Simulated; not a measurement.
**C₃H₇ClGe: a spread of methods and bases**

Aim: run C₃H₇ClGe under a spread of inputs, and see what each costs and gives.

The runs use an electronic-structure code, Gaussian basis; the settings change from run to run.

## 1. The geometry

The geometry comes from an earlier relaxation with PBE0-D4 in a triple-zeta def2 set; it is a stationary point, not always the lowest conformer.

SMILES `C[CH](C)[Ge][Cl]`, 12 atoms, charge 0, spin multiplicity 1.

Atoms are counted from 1 here; the program's logs count them from 0.

Bond lengths: C1–C2 1.522 Å, C1–H6 1.093 Å, C1–H7 1.096 Å, C1–H8 1.095 Å, C2–C3 1.524 Å, C2–Ge4 2.007 Å, C2–H9 1.099 Å, C3–H10 1.096 Å, C3–H11 1.095 Å, C3–H12 1.093 Å, Ge4–Cl5 2.201 Å. Angles: C2–C1–H6 110.9°, C2–C1–H7 110.7°, C2–C1–H8 112.5°, H6–C1–H7 107.7°, H6–C1–H8 107.7°, H7–C1–H8 107.1°, C1–C2–C3 112.1°, C1–C2–Ge4 112.4°, C1–C2–H9 109.1°, C3–C2–Ge4 110.4°, C3–C2–H9 108.9°, Ge4–C2–H9 103.6°, C2–C3–H10 110.7°, C2–C3–H11 112.7°, C2–C3–H12 110.9°, H10–C3–H11 107.0°, H10–C3–H12 107.7°, H11–C3–H12 107.7° and more.

## 2. LC-wPBE/def2-TZVP

in.yaml reads:

```yaml
crystal:
  periodic: [false, false, false]
  atoms:
    - {symbol: C, position_ang: [-0.652694, 0.354550, 1.112491]}
    - {symbol: C, position_ang: [-0.114314, -0.607264, 0.062368]}
    - {symbol: C, position_ang: [1.253418, -0.180270, -0.457795]}
    - {symbol: Ge, position_ang: [-1.391134, -0.868809, -1.463258]}
    - {symbol: Cl, position_ang: [-1.469451, 1.226205, -2.132033]}
    - {symbol: H, position_ang: [-0.766183, 1.359555, 0.698872]}
    - {symbol: H, position_ang: [0.032784, 0.420572, 1.964917]}
    - {symbol: H, position_ang: [-1.626235, 0.044750, 1.505311]}
    - {symbol: H, position_ang: [-0.029993, -1.609821, 0.503626]}
    - {symbol: H, position_ang: [1.982245, -0.137627, 0.359254]}
    - {symbol: H, position_ang: [1.654045, -0.869803, -1.208378]}
    - {symbol: H, position_ang: [1.204412, 0.812861, -0.911376]}
basis:
  gaussian: {orbitals: def2-TZVP}
hamiltonian: {xc: {name: LC-wPBE}}
output: {forces: true}
```

On the command line:

```bash
> dft run in.yaml --threads 4 --pin off --events-out ev --progress --plain --max-ram 11315MiB
```

Log, cut to the lines that bear on the results:

```text
Functional definition: LC-wPBE
  name "LC-wPBE"
  cite "Vydrov & Scuseria, J. Chem. Phys. 125, 234109 (2006) doi:10.1063/1.2409292"
  cite "Heyd & Scuseria, J. Chem. Phys. 120, 7274 (2004) doi:10.1063/1.1668634"
  cite "Ernzerhof & Perdew, J. Chem. Phys. 109, 3313 (1998) doi:10.1063/1.476928"
  cite "Perdew, Burke & Ernzerhof, Phys. Rev. Lett. 77, 3865 (1996) doi:10.1103/PhysRevLett.77.3865"
  parent pbe
[...]
1462 factors; their error is unknown
443 factors; integrals over basis functions are off by at most 2.8e-5 eV
[...]
mean field -72255.46680467 eV, -2655.3394285570 hartree, gradient 1.3e-5 eV, S^2 0.000000; 0 other end points of the search recorded, 0 dependent functions left out
[...]
reference -72255.46680467 eV, -2655.3394285572 hartree; 37, 37 occupied and 183, 183 virtual orbitals, 1462 factors
Total energy: -72255.46680467 eV, -2655.3394285572 hartree
Atom 0 at    -0.652694     0.354550     1.112491 Å, force     0.017083     0.023267     0.042793 eV/Å
Atom 1 at    -0.114314    -0.607264     0.062368 Å, force    -0.227891    -0.094855    -0.264278 eV/Å
Atom 2 at     1.253418    -0.180270    -0.457795 Å, force     0.044032     0.014732     0.025135 eV/Å
Atom 3 at    -1.391134    -0.868809    -1.463258 Å, force     0.215861     0.340890     0.180651 eV/Å
Atom 4 at    -1.469451     1.226205    -2.132033 Å, force     0.008019    -0.286089     0.086017 eV/Å
Atom 5 at    -0.766183     1.359555     0.698872 Å, force     0.010853    -0.048496     0.017620 eV/Å
Atom 6 at     0.032784     0.420572     1.964917 Å, force    -0.045932    -0.007314    -0.063198 eV/Å
Atom 7 at    -1.626235     0.044750     1.505311 Å, force     0.047390     0.008616    -0.020635 eV/Å
Atom 8 at    -0.029993    -1.609821     0.503626 Å, force     0.010794     0.068042    -0.011151 eV/Å
Atom 9 at     1.982245    -0.137627     0.359254 Å, force    -0.055384    -0.001997    -0.056252 eV/Å
Atom 10 at     1.654045    -0.869803    -1.208378 Å, force    -0.025632     0.027997     0.037817 eV/Å
Atom 11 at     1.204412     0.812861    -0.911376 Å, force     0.000805    -0.044792     0.025480 eV/Å
Dipole moment:     0.172145    -0.355649     0.313192 e Å
```

Run time: 3.1 s. Hardware: 4 threads of Arm Neoverse V2, shared host.

Largest force 0.442 eV/Å, dipole 2.42 D.

## 3. wB97/STO-3G

in.yaml, as its differences from that of step 2:

```diff
@@ -16,4 +16,4 @@
 basis:
-  gaussian: {orbitals: def2-TZVP}
-hamiltonian: {xc: {name: LC-wPBE}}
+  gaussian: {orbitals: STO-3G}
+hamiltonian: {xc: {name: wB97}}
 output: {forces: true}
```

The command is unchanged.

Log, cut to the lines that bear on the results:

```text
Functional definition: wB97
  name "wB97"
  cite "Chai & Head-Gordon, J. Chem. Phys. 128, 084106 (2008) doi:10.1063/1.2834918"
  cite "Becke, J. Chem. Phys. 107, 8554 (1997) doi:10.1063/1.475007"
[...]
  # The coefficients of nought are those of the uniform gas.
[...]
      + integral(e_c_pw_opposite_spin*poly(b97_u_opposite, 1, cos1, cos2, cos3, cos4))
589 factors; integrals over basis functions are off by at most 4.4e-5 eV
263 factors; integrals over basis functions are off by at most 2.2e-6 eV
[...]
mean field -71443.53869921 eV, -2625.5016210261 hartree, gradient 3.1e-6 eV, S^2 0.000000; 4 other end points of the search recorded, 0 dependent functions left out
[...]
reference -71443.53869264 eV, -2625.5016207846 hartree; 37, 37 occupied and 12, 12 virtual orbitals, 589 factors
Total energy: -71443.53869264 eV, -2625.5016207846 hartree
[...]
Atom 2 at     1.253418    -0.180270    -0.457795 Å, force     0.790434     0.228036    -0.026139 eV/Å
Atom 3 at    -1.391134    -0.868809    -1.463258 Å, force     0.825522     1.273183     0.719744 eV/Å
Atom 4 at    -1.469451     1.226205    -2.132033 Å, force     0.179840    -1.170176     0.544576 eV/Å
Atom 5 at    -0.766183     1.359555     0.698872 Å, force    -0.015382     0.243515    -0.126205 eV/Å
Atom 6 at     0.032784     0.420572     1.964917 Å, force     0.114608     0.036188     0.110439 eV/Å
Atom 7 at    -1.626235     0.044750     1.505311 Å, force    -0.170840    -0.131371     0.010146 eV/Å
Atom 8 at    -0.029993    -1.609821     0.503626 Å, force     0.174623     0.006521     0.215513 eV/Å
Atom 9 at     1.982245    -0.137627     0.359254 Å, force     0.103682     0.047839     0.126055 eV/Å
Atom 10 at     1.654045    -0.869803    -1.208378 Å, force    -0.023172    -0.168132    -0.118178 eV/Å
Atom 11 at     1.204412     0.812861    -0.911376 Å, force    -0.030275     0.245764    -0.099579 eV/Å
Dipole moment:     0.119442    -0.482029     0.280987 e Å
```

It took 3.7 s on 4 threads of Arm Neoverse V2, shared host.

Largest force 2.956 eV/Å, dipole 2.74 D.

## 4. BHLYP/aug-cc-pVDZ

This run has unrestricted orbitals, atoms shaken by 0.03 Å, D3(BJ) dispersion.

in.yaml reads:

```yaml
crystal:
  periodic: [false, false, false]
  atoms:
    - {symbol: C, position_ang: [-0.626675, 0.389666, 1.119064]}
    - {symbol: C, position_ang: [-0.083241, -0.650373, 0.064940]}
    - {symbol: C, position_ang: [1.301498, -0.104704, -0.521943]}
    - {symbol: Ge, position_ang: [-1.401340, -0.865398, -1.474266]}
    - {symbol: Cl, position_ang: [-1.419715, 1.277551, -2.137870]}
    - {symbol: H, position_ang: [-0.750838, 1.395785, 0.691446]}
    - {symbol: H, position_ang: [0.066246, 0.384834, 1.966489]}
    - {symbol: H, position_ang: [-1.606947, -0.014074, 1.521081]}
    - {symbol: H, position_ang: [-0.060388, -1.599612, 0.493746]}
    - {symbol: H, position_ang: [1.975864, -0.117853, 0.357669]}
    - {symbol: H, position_ang: [1.669523, -0.900809, -1.216724]}
    - {symbol: H, position_ang: [1.235751, 0.807865, -0.842769]}
basis:
  gaussian: {orbitals: aug-cc-pVDZ}
magnetization: {spin_polarized: true, initial_magnetization: 0}
hamiltonian: {xc: {name: BHLYP}, dispersion: d3bj}
output: {forces: true}
```

Launched as before.

Log, cut to the lines that bear on the results:

```text
Functional definition: BHLYP
  name "BHLYP"
  cite "Becke, J. Chem. Phys. 98, 1372 (1993) doi:10.1063/1.464304"
  cite "Becke, Phys. Rev. A 38, 3098 (1988) doi:10.1103/PhysRevA.38.3098"
  cite "Lee, Yang & Parr, Phys. Rev. B 37, 785 (1988) doi:10.1103/PhysRevB.37.785"
[...]
1977 factors; integrals over basis functions are off by at most 6.7e-4 eV
[...]
mean field -72263.31321015 eV, -2655.6277786401 hartree, gradient 4.1e-5 eV, S^2 0.000000; 1 other end points of the search recorded, 0 dependent functions left out
[...]
reference -72263.31344646 eV, -2655.6277873242 hartree; 37, 37 occupied and 158, 158 virtual orbitals, 1977 factors
Total energy: -72263.78190991 eV, -2655.6450030387 hartree
Atom 0 at    -0.626675     0.389666     1.119064 Å, force    -0.688683    -1.798469    -0.209445 eV/Å
Atom 1 at    -0.083241    -0.650373     0.064940 Å, force    -0.322190     4.119261    -1.549860 eV/Å
Atom 2 at     1.301498    -0.104704    -0.521943 Å, force    -0.333567    -7.922612     3.663331 eV/Å
Atom 3 at    -1.401340    -0.865398    -1.474266 Å, force     0.239795     0.217286     0.259917 eV/Å
Atom 4 at    -1.419715     1.277551    -2.137870 Å, force     0.011975    -0.169636     0.056781 eV/Å
Atom 5 at    -0.750838     1.395785     0.691446 Å, force     0.030102    -0.455347     0.242611 eV/Å
Atom 6 at     0.066246     0.384834     1.966489 Å, force    -0.053011     0.340093    -0.049350 eV/Å
Atom 7 at    -1.606947    -0.014074     1.521081 Å, force     0.904214     0.830870    -0.368910 eV/Å
Atom 8 at    -0.060388    -1.599612     0.493746 Å, force     0.662318    -1.733146     0.857616 eV/Å
Atom 9 at     1.975864    -0.117853     0.357669 Å, force     0.021741     0.068303    -0.543205 eV/Å
Atom 10 at     1.669523    -0.900809    -1.216724 Å, force     0.060979     1.221872     0.128886 eV/Å
Atom 11 at     1.235751     0.807865    -0.842769 Å, force    -0.533674     5.281524    -2.488372 eV/Å
Dipole moment:     0.178142    -0.430535     0.343579 e Å
```

Run time: 13 s. Hardware: 4 threads of Arm Neoverse V2, shared host; peak memory 0.99 GiB.

Largest force 8.735 eV/Å, dipole 2.78 D, ⟨S²⟩ 0.000.

## 5. PBEsol/def2-SVPD

Options: finite nuclei.

in.yaml reads:

```yaml
crystal:
  periodic: [false, false, false]
  atoms:
    - {symbol: C, position_ang: [-0.652694, 0.354550, 1.112491]}
    - {symbol: C, position_ang: [-0.114314, -0.607264, 0.062368]}
    - {symbol: C, position_ang: [1.253418, -0.180270, -0.457795]}
    - {symbol: Ge, position_ang: [-1.391134, -0.868809, -1.463258]}
    - {symbol: Cl, position_ang: [-1.469451, 1.226205, -2.132033]}
    - {symbol: H, position_ang: [-0.766183, 1.359555, 0.698872]}
    - {symbol: H, position_ang: [0.032784, 0.420572, 1.964917]}
    - {symbol: H, position_ang: [-1.626235, 0.044750, 1.505311]}
    - {symbol: H, position_ang: [-0.029993, -1.609821, 0.503626]}
    - {symbol: H, position_ang: [1.982245, -0.137627, 0.359254]}
    - {symbol: H, position_ang: [1.654045, -0.869803, -1.208378]}
    - {symbol: H, position_ang: [1.204412, 0.812861, -0.911376]}
basis:
  gaussian: {orbitals: def2-SVPD, nuclear_model: gaussian}
hamiltonian: {xc: {name: PBEsol}}
output: {forces: true}
```

Same command.

Log, cut to the lines that bear on the results:

```text
Functional definition: PBEsol
  name "PBEsol"
  cite "Perdew et al., Phys. Rev. Lett. 100, 136406 (2008) doi:10.1103/PhysRevLett.100.136406"
  cite "Perdew, Burke & Ernzerhof, Phys. Rev. Lett. 77, 3865 (1996) doi:10.1103/PhysRevLett.77.3865"
  parent pbesol
[...]
1640 factors; their error is unknown
[...]
mean field -72161.90050501 eV, -2651.9009304661 hartree, gradient 1.7e-5 eV, S^2 0.000000; 0 other end points of the search recorded, 0 dependent functions left out
[...]
reference -72161.90055533 eV, -2651.9009323153 hartree; 37, 37 occupied and 144, 144 virtual orbitals, 1640 factors
Total energy: -72161.90055533 eV, -2651.9009323153 hartree
Atom 0 at    -0.652694     0.354550     1.112491 Å, force     0.072330    -0.335071    -0.301908 eV/Å
Atom 1 at    -0.114314    -0.607264     0.062368 Å, force     0.006770     0.455832    -0.129657 eV/Å
Atom 2 at     1.253418    -0.180270    -0.457795 Å, force    -0.408594    -0.199519     0.075541 eV/Å
Atom 3 at    -1.391134    -0.868809    -1.463258 Å, force    -0.065104    -0.381710     0.017146 eV/Å
Atom 4 at    -1.469451     1.226205    -2.132033 Å, force     0.012343     0.336558    -0.075411 eV/Å
Atom 5 at    -0.766183     1.359555     0.698872 Å, force    -0.057504     0.540929    -0.237093 eV/Å
Atom 6 at     0.032784     0.420572     1.964917 Å, force     0.358404     0.032368     0.435216 eV/Å
Atom 7 at    -1.626235     0.044750     1.505311 Å, force    -0.493086    -0.142716     0.211151 eV/Å
Atom 8 at    -0.029993    -1.609821     0.503626 Å, force     0.018784    -0.526361     0.199506 eV/Å
Atom 9 at     1.982245    -0.137627     0.359254 Å, force     0.370960     0.020674     0.428781 eV/Å
Atom 10 at     1.654045    -0.869803    -1.208378 Å, force     0.220035    -0.338415    -0.381671 eV/Å
Atom 11 at     1.204412     0.812861    -0.911376 Å, force    -0.035339     0.537433    -0.241601 eV/Å
Dipole moment:     0.183252    -0.313631     0.313689 e Å
```

It took 2.1 s on 4 threads of Arm Neoverse V2, shared host.

Largest force 0.593 eV/Å, dipole 2.31 D.

## 6. RPBE/def2-TZVPP

Options: density fitting with def2-universal-jkfit, a grid of angular degree 47, D3(BJ) dispersion.

in.yaml, as its differences from that of step 5:

```diff
@@ -16,4 +16,4 @@
 basis:
-  gaussian: {orbitals: def2-SVPD, nuclear_model: gaussian}
-hamiltonian: {xc: {name: PBEsol}}
+  gaussian: {orbitals: def2-TZVPP, fitting: {mean_field: def2-universal-jkfit}, final_grid: {core_spheres: 20, valence_spheres: 16, degree: 47}}
+hamiltonian: {xc: {name: RPBE}, dispersion: d3bj}
 output: {forces: true}
```

Launched as before.

Log, cut to the lines that bear on the results:

```text
Functional definition: RPBE
  name "RPBE"
  cite "Hammer, Hansen & Nørskov, Phys. Rev. B 59, 7413 (1999) doi:10.1103/PhysRevB.59.7413"
  cite "Perdew, Burke & Ernzerhof, Phys. Rev. Lett. 77, 3865 (1996) doi:10.1103/PhysRevLett.77.3865"
[...]
745 factors; integrals over basis functions are off by at most 1.4e0 eV
[...]
mean field -72264.88097292 eV, -2655.6853928593 hartree, gradient 2.4e-5 eV, S^2 0.000000; 0 other end points of the search recorded, 0 dependent functions left out
[...]
reference -72264.88101310 eV, -2655.6853943358 hartree; 37, 37 occupied and 244, 244 virtual orbitals, 745 factors
Total energy: -72266.60192610 eV, -2655.7486367221 hartree
Atom 0 at    -0.652694     0.354550     1.112491 Å, force    -0.064028     0.061315     0.010250 eV/Å
Atom 1 at    -0.114314    -0.607264     0.062368 Å, force     0.009058    -0.062012     0.046700 eV/Å
Atom 2 at     1.253418    -0.180270    -0.457795 Å, force     0.038547     0.033502    -0.077599 eV/Å
Atom 3 at    -1.391134    -0.868809    -1.463258 Å, force    -0.057311    -0.247965    -0.010979 eV/Å
Atom 4 at    -1.469451     1.226205    -2.132033 Å, force     0.008381     0.259232    -0.062399 eV/Å
Atom 5 at    -0.766183     1.359555     0.698872 Å, force    -0.019133     0.160241    -0.112991 eV/Å
Atom 6 at     0.032784     0.420572     1.964917 Å, force     0.148839     0.007291     0.169482 eV/Å
Atom 7 at    -1.626235     0.044750     1.505311 Å, force    -0.195123    -0.074475     0.050506 eV/Å
Atom 8 at    -0.029993    -1.609821     0.503626 Å, force    -0.005626    -0.172106     0.048599 eV/Å
Atom 9 at     1.982245    -0.137627     0.359254 Å, force     0.140595     0.006403     0.177381 eV/Å
Atom 10 at     1.654045    -0.869803    -1.208378 Å, force     0.046485    -0.140301    -0.154089 eV/Å
Atom 11 at     1.204412     0.812861    -0.911376 Å, force    -0.050684     0.168875    -0.084861 eV/Å
Dipole moment:     0.153320    -0.306666     0.275076 e Å
```

It took 4 s on 4 threads of Arm Neoverse V2, shared host.

Largest force 0.267 eV/Å, dipole 2.11 D.

## 7. wB97X-V/def2-mTZVPP

This run has coordinates scaled by 1.12, finite nuclei, relativity set to scalar, the search for lower states set to off.

in.yaml reads:

```yaml
crystal:
  periodic: [false, false, false]
  atoms:
    - {symbol: C, position_ang: [-0.731017, 0.397096, 1.245990]}
    - {symbol: C, position_ang: [-0.128032, -0.680136, 0.069852]}
    - {symbol: C, position_ang: [1.403828, -0.201902, -0.512730]}
    - {symbol: Ge, position_ang: [-1.558070, -0.973066, -1.638849]}
    - {symbol: Cl, position_ang: [-1.645785, 1.373349, -2.387877]}
    - {symbol: H, position_ang: [-0.858125, 1.522702, 0.782737]}
    - {symbol: H, position_ang: [0.036718, 0.471041, 2.200707]}
    - {symbol: H, position_ang: [-1.821383, 0.050120, 1.685949]}
    - {symbol: H, position_ang: [-0.033593, -1.802999, 0.564061]}
    - {symbol: H, position_ang: [2.220114, -0.154142, 0.402364]}
    - {symbol: H, position_ang: [1.852530, -0.974179, -1.353383]}
    - {symbol: H, position_ang: [1.348942, 0.910404, -1.020741]}
basis:
  gaussian: {orbitals: def2-mTZVPP, nuclear_model: gaussian}
hamiltonian: {xc: {name: wB97X-V}, pseudopotentials: {relativity: scalar}}
scf: {lower_state_search: off}
output: {forces: true}
```

Same command.

Log, cut to the lines that bear on the results:

```text
Functional definition: wB97X-V
  name "wB97X-V"
  cite "Mardirossian & Head-Gordon, Phys. Chem. Chem. Phys. 16, 9904 (2014) doi:10.1039/C3CP54374A"
  cite "Becke, J. Chem. Phys. 107, 8554 (1997) doi:10.1063/1.475007"
  cite "Vydrov & Van Voorhis, J. Chem. Phys. 133, 244103 (2010) doi:10.1063/1.3521275"
[...]
      + integral(e_c_pw_opposite_spin*poly(b97_u_opposite, cos0, cos1)) + vv10(b, c)
[...]
1439 factors; integrals over basis functions are off by at most 1.1e-3 eV
348 factors; integrals over basis functions are off by at most 9.0e-6 eV
[...]
mean field -72759.29211876 eV, -2673.8546673450 hartree, gradient 3.7e-6 eV, S^2 0.000000; 0 other end points of the search recorded, 0 dependent functions left out
[...]
reference -72759.29211692 eV, -2673.8546672773 hartree; 37, 37 occupied and 118, 118 virtual orbitals, 1439 factors
Total energy: -72759.29211692 eV, -2673.8546672773 hartree
[...]
Atom 4 at    -1.645785     1.373349    -2.387877 Å, force     0.139002    -2.032880     0.726305 eV/Å
Atom 5 at    -0.858125     1.522702     0.782737 Å, force     0.357172    -2.984106     1.066761 eV/Å
Atom 6 at     0.036718     0.471041     2.200707 Å, force    -1.918426    -0.271923    -2.516550 eV/Å
Atom 7 at    -1.821383     0.050120     1.685949 Å, force     2.817829     0.770693    -1.226553 eV/Å
Atom 8 at    -0.033593    -1.802999     0.564061 Å, force    -0.150784     2.869044    -1.153756 eV/Å
Atom 9 at     2.220114    -0.154142     0.402364 Å, force    -2.187018    -0.159474    -2.298163 eV/Å
Atom 10 at     1.852530    -0.974179    -1.353383 Å, force    -1.281947     1.901173     2.179479 eV/Å
Atom 11 at     1.348942     0.910404    -1.020741 Å, force    -0.003324    -2.897065     1.330520 eV/Å
Dipole moment:     0.089920    -0.703305     0.303854 e Å
Checks for a lower state left out: stability, starts, cluster_reference, orbital_swaps, neighbouring_geometries, increment
```

Run time: 4.8 s. Hardware: 4 threads of Arm Neoverse V2, shared host.

Largest force 3.189 eV/Å, dipole 3.71 D.

## 8. SPW92/def2-SVPD

Options: charge +1, multiplicity 2.

in.yaml reads:

```yaml
crystal:
  periodic: [false, false, false]
  atoms:
    - {symbol: C, position_ang: [-0.652694, 0.354550, 1.112491]}
    - {symbol: C, position_ang: [-0.114314, -0.607264, 0.062368]}
    - {symbol: C, position_ang: [1.253418, -0.180270, -0.457795]}
    - {symbol: Ge, position_ang: [-1.391134, -0.868809, -1.463258]}
    - {symbol: Cl, position_ang: [-1.469451, 1.226205, -2.132033]}
    - {symbol: H, position_ang: [-0.766183, 1.359555, 0.698872]}
    - {symbol: H, position_ang: [0.032784, 0.420572, 1.964917]}
    - {symbol: H, position_ang: [-1.626235, 0.044750, 1.505311]}
    - {symbol: H, position_ang: [-0.029993, -1.609821, 0.503626]}
    - {symbol: H, position_ang: [1.982245, -0.137627, 0.359254]}
    - {symbol: H, position_ang: [1.654045, -0.869803, -1.208378]}
    - {symbol: H, position_ang: [1.204412, 0.812861, -0.911376]}
basis:
  gaussian: {orbitals: def2-SVPD}
total_charge: 1
magnetization: {spin_polarized: true, initial_magnetization: 1}
hamiltonian: {xc: {name: SPW92}}
output: {forces: true}
```

The command is unchanged.

Log, cut to the lines that bear on the results:

```text
Functional definition: SPW92
  name "SPW92"
  cite "Dirac, Proc. Camb. Phil. Soc. 26, 376 (1930) doi:10.1017/S0305004100016108"
  cite "Slater, Phys. Rev. 81, 385 (1951) doi:10.1103/PhysRev.81.385"
  cite "Perdew & Wang, Phys. Rev. B 45, 13244 (1992) doi:10.1103/PhysRevB.45.13244"
[...]
1640 factors; their error is unknown
[...]
mean field -72088.37390538 eV, -2649.1988777680 hartree, gradient 2.8e-5 eV, S^2 0.751411; 1 other end points of the search recorded, 0 dependent functions left out
[...]
reference -72088.37395225 eV, -2649.1988794902 hartree; 37, 36 occupied and 144, 145 virtual orbitals, 1640 factors
Total energy: -72088.37395225 eV, -2649.1988794902 hartree
Atom 0 at    -0.652694     0.354550     1.112491 Å, force    -0.794000    -0.457682    -1.388258 eV/Å
Atom 1 at    -0.114314    -0.607264     0.062368 Å, force     1.865640     0.713822     2.033850 eV/Å
Atom 2 at     1.253418    -0.180270    -0.457795 Å, force    -1.319494    -0.288968    -0.945737 eV/Å
Atom 3 at    -1.391134    -0.868809    -1.463258 Å, force    -0.103769     1.517630    -0.536665 eV/Å
Atom 4 at    -1.469451     1.226205    -2.132033 Å, force    -0.140685    -1.136927     0.124528 eV/Å
Atom 5 at    -0.766183     1.359555     0.698872 Å, force     0.025061     0.554197    -0.145384 eV/Å
Atom 6 at     0.032784     0.420572     1.964917 Å, force     0.550006    -0.221721     0.369129 eV/Å
Atom 7 at    -1.626235     0.044750     1.505311 Å, force    -0.423288    -0.125272     0.327479 eV/Å
Atom 8 at    -0.029993    -1.609821     0.503626 Å, force    -0.224533    -0.650558    -0.050792 eV/Å
Atom 9 at     1.982245    -0.137627     0.359254 Å, force     0.199915    -0.128003     0.657597 eV/Å
Atom 10 at     1.654045    -0.869803    -1.208378 Å, force     0.324007    -0.329306    -0.291904 eV/Å
Atom 11 at     1.204412     0.812861    -0.911376 Å, force     0.041140     0.552788    -0.153842 eV/Å
Dipole moment:     0.247706    -0.434858     0.421814 e Å
```

Run time: 2.3 s. Hardware: 4 threads of Arm Neoverse V2, shared host.

Largest force 2.851 eV/Å, ⟨S²⟩ 0.751.

[end of part 1 of 2]
